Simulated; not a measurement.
Molecular dynamics of Tc₈O₂₄F₇, charge +1

input.yaml

```yaml
crystal:
  lattice:
    - [-6.017554, -5.262659, 0.0]
    - [6.017554, -5.262659, 0.0]
    - [-0.53939, 0.0, 9.502561]
  atoms:
    - { symbol: Tc, position: [0.88972508, 0.529781, 0.85533011] }
    - { symbol: Tc, position: [0.13614476, 0.44365863, 0.14137456] }
    - { symbol: Tc, position: [0.71926346, 0.39218064, 0.37575842] }
    - { symbol: Tc, position: [0.27027324, 0.62649668, 0.63351487] }
    - { symbol: O, position: [0.79874592, 0.56578522, 0.47267983] }
    - { symbol: O, position: [0.16719605, 0.61466753, 0.79878322] }
    - { symbol: O, position: [0.83406824, 0.36424624, 0.22186268] }
    - { symbol: O, position: [0.01685246, 0.86541783, 0.26252045] }
    - { symbol: O, position: [0.73322813, 0.45300968, 0.97011897] }
    - { symbol: O, position: [0.87042283, 0.39747549, 0.70962754] }
    - { symbol: O, position: [0.18164119, 0.46491747, 0.53930162] }
    - { symbol: O, position: [0.97767624, 0.10310609, 0.69169112] }
    - { symbol: O, position: [0.32259234, 0.50252978, 0.0585746] }
    - { symbol: O, position: [0.84834721, 0.71644382, 0.80424189] }
    - { symbol: O, position: [0.13663296, 0.55774668, 0.30339181] }
    - { symbol: O, position: [0.10268476, 0.23986327, 0.18026433] }
    - { symbol: F, position: [0.06638492, 0.761264, 0.51476845] }
    - { symbol: F, position: [0.8835813, 0.24818622, 0.46924928] }
    - { symbol: F, position: [0.02975735, 0.35873919, 0.94389289] }
    - { symbol: F, position: [1.03461653, 0.62551238, 0.04424598] }
    - { symbol: Tc, position: [0.33490185, 0.04383457, 0.85749108] }
    - { symbol: Tc, position: [0.63569928, 0.95677675, 0.15305562] }
    - { symbol: Tc, position: [0.19351618, 0.87152632, 0.35442866] }
    - { symbol: Tc, position: [0.77891497, 0.11282656, 0.63176547] }
    - { symbol: O, position: [0.21893316, 0.06422326, 0.43706265] }
    - { symbol: O, position: [0.64086061, 0.12886376, 0.77389446] }
    - { symbol: O, position: [0.36002282, 0.86463513, 0.22565008] }
    - { symbol: O, position: [0.52292548, 0.38128342, 0.30775999] }
    - { symbol: O, position: [0.14881177, 0.97466129, 0.93962475] }
    - { symbol: O, position: [0.36554675, 0.89345161, 0.72629685] }
    - { symbol: O, position: [0.70890755, 0.92884239, 0.55286906] }
    - { symbol: O, position: [0.47637017, 0.59229886, 0.66597997] }
    - { symbol: O, position: [0.77547313, 0.06368715, 0.05499916] }
    - { symbol: O, position: [0.30293661, 0.2253529, 0.78061038] }
    - { symbol: O, position: [0.68167305, 0.03629529, 0.32360615] }
    - { symbol: O, position: [0.69006083, 0.76309543, 0.16638713] }
    - { symbol: F, position: [0.60212897, 0.24173346, 0.54119444] }
    - { symbol: F, position: [0.3734011, 0.76981856, 0.47765319] }
    - { symbol: F, position: [0.46326005, 0.05535535, 0.01761161] }
total_charge: 1
basis:
  ecutwfc: 600.0
kpoints:
  mp_grid: { grid: [2, 2, 1] }
hamiltonian:
  xc: pbe
scf:
  occupations: { method: fermi_dirac, width: 0.05 }
  lower_state_search: "off"
  max_iter: 90
md:
  timestep: 3
  n_steps: 140
  ensemble: nve
  temperature: 910.0
  initial_velocities: maxwell_boltzmann
  seed: 200740
```

Run as:

```bash
$ dft run input.yaml --threads 4 --pin off --max-ram 10240MiB --backend cpu --events-out ev --progress --plain --runs-dir out
```

It goes on from the last frame of an earlier run, with new velocities.

Output, in part (step lines):

```
md step     0: t =     0.00 fs  T =   910.0 K  F+E_penalty+E_count = -62441.42954709 eV  E_kin = 4.469811 eV  conserved = -62436.95973633 eV  (20 SCF iters)
md step     1: t =     3.00 fs  T =   917.6 K  F+E_penalty+E_count = -62441.46232632 eV  E_kin = 4.507158 eV  conserved = -62436.95516820 eV  (15 SCF iters)
md step     2: t =     6.00 fs  T =   827.1 K  F+E_penalty+E_count = -62440.98822254 eV  E_kin = 4.062718 eV  conserved = -62436.92550435 eV  (15 SCF iters)
md step     3: t =     9.00 fs  T =   715.7 K  F+E_penalty+E_count = -62440.41807395 eV  E_kin = 3.515499 eV  conserved = -62436.90257532 eV  (15 SCF iters)
md step     4: t =    12.00 fs  T =   655.4 K  F+E_penalty+E_count = -62440.11314159 eV  E_kin = 3.219221 eV  conserved = -62436.89392038 eV  (14 SCF iters)
md step     5: t =    15.00 fs  T =   674.5 K  F+E_penalty+E_count = -62440.21638501 eV  E_kin = 3.313155 eV  conserved = -62436.90322983 eV  (11 SCF iters)
md step     6: t =    18.00 fs  T =   744.4 K  F+E_penalty+E_count = -62440.58487126 eV  E_kin = 3.656245 eV  conserved = -62436.92862621 eV  (11 SCF iters)
md step     7: t =    21.00 fs  T =   794.0 K  F+E_penalty+E_count = -62440.84773910 eV  E_kin = 3.899862 eV  conserved = -62436.94787664 eV  (10 SCF iters)
[... lines left out ...]
```

The steps, from the saved trajectory:

| time (fs) | T (K) | potential energy less start (eV) | conserved less start (meV/atom) |
| --- | --- | --- | --- |
| 0 | 910 | 0.000 | 0.00 |
| 12 | 655 | 1.316 | 1.69 |
| 24 | 774 | 0.687 | 0.49 |
| 36 | 850 | 0.299 | 0.08 |
| 48 | 617 | 1.508 | 1.73 |
| 60 | 700 | 1.055 | 0.63 |
| 72 | 843 | 0.334 | 0.10 |
| 84 | 756 | 0.816 | 1.51 |
| 96 | 738 | 0.873 | 0.74 |
| 108 | 715 | 0.969 | 0.30 |
| 120 | 652 | 1.321 | 1.33 |
| 132 | 760 | 0.755 | 0.45 |
| 144 | 719 | 0.952 | 0.33 |
| 156 | 592 | 1.617 | 1.36 |
| 168 | 795 | 0.575 | 0.28 |
| 180 | 784 | 0.627 | 0.22 |
| 192 | 627 | 1.443 | 1.37 |
| 204 | 811 | 0.495 | 0.20 |
| 216 | 787 | 0.610 | 0.12 |
| 228 | 672 | 1.220 | 1.29 |
| 240 | 759 | 0.758 | 0.39 |
| 252 | 793 | 0.580 | 0.18 |
| 264 | 810 | 0.537 | 1.15 |
| 276 | 865 | 0.249 | 0.67 |
| 288 | 795 | 0.594 | 0.69 |
| 300 | 708 | 1.035 | 1.12 |
| 312 | 790 | 0.625 | 0.92 |
| 324 | 764 | 0.780 | 1.66 |
| 336 | 812 | 0.514 | 0.87 |
| 348 | 804 | 0.557 | 0.92 |
| 360 | 672 | 1.250 | 2.06 |
| 372 | 734 | 0.897 | 0.84 |
| 384 | 691 | 1.111 | 0.90 |
| 396 | 649 | 1.330 | 1.17 |
| 408 | 728 | 0.927 | 0.88 |
| 420 | 809 | 0.521 | 0.65 |

All steps were run. The conserved energy stayed within 2.1 meV per atom of its start (net change 0.65 meV per atom), so there is no drift, though single steps change it by up to 60 meV in the whole system, a sign of fast motions only just resolved. A run of 0.42 ps of so small a system gives no equilibrium averages. Limits of this set-up: coarse k mesh, no spin, though dangling bonds at a vacancy may carry it, a small cell, in which the defect meets its images, a typed lattice constant that wasn't relaxed here, charged cell in a uniform background, uncorrected.

Mean squared displacements from the first frame to the last, about the centre of mass: Tc 0.39 Å², O 0.62 Å², F 0.49 Å².

Last frame:

```xyz
39
Lattice="-6.0176 -5.2627 0.0000 6.0176 -5.2627 0.0000 -0.5394 0.0000 9.5026" Properties=species:S:1:pos:R:3
Tc -1.672 -7.373 8.154
Tc 1.862 -3.096 1.486
Tc -2.558 -5.825 3.476
Tc 1.240 -4.722 6.082
O -1.810 -7.159 4.083
O 2.086 -4.272 7.518
O -3.125 -6.496 1.956
O 5.446 -4.932 2.013
O -1.045 -5.967 8.756
O -2.841 -6.863 6.898
O 0.765 -3.338 5.267
O -5.815 -6.207 7.007
O 1.201 -4.445 0.706
O -0.442 -8.069 7.248
O 2.925 -3.957 2.694
O 0.505 -2.554 2.234
F 4.662 -4.414 4.590
F -4.296 -6.193 4.583
F 1.560 -2.149 9.337
F -1.474 -8.467 0.089
Tc -2.675 -2.191 8.050
Tc 1.816 -7.642 1.601
Tc 4.274 -5.366 3.060
Tc -4.546 -5.256 6.476
O -1.255 -1.560 3.860
O -3.799 -4.508 7.849
O 3.147 -6.326 1.851
O -1.187 -4.966 3.021
O 3.985 -6.066 8.770
O 2.096 -6.947 6.991
O 0.755 -9.131 5.806
O -0.141 -5.512 6.352
O -4.215 -2.473 -0.282
O -1.514 -2.991 7.143
O -4.054 -3.980 2.140
O 0.289 -7.025 1.859
F -2.961 -4.457 4.971
F 2.167 -5.627 4.752
F -1.835 -3.365 0.134
```

Run time: 32 min on 4 threads of Intel(R) Xeon(R) Platinum 8259CL CPU @ 2.50GHz (Skylake/Cascade Lake), on a shared host, peak memory 4 GiB.
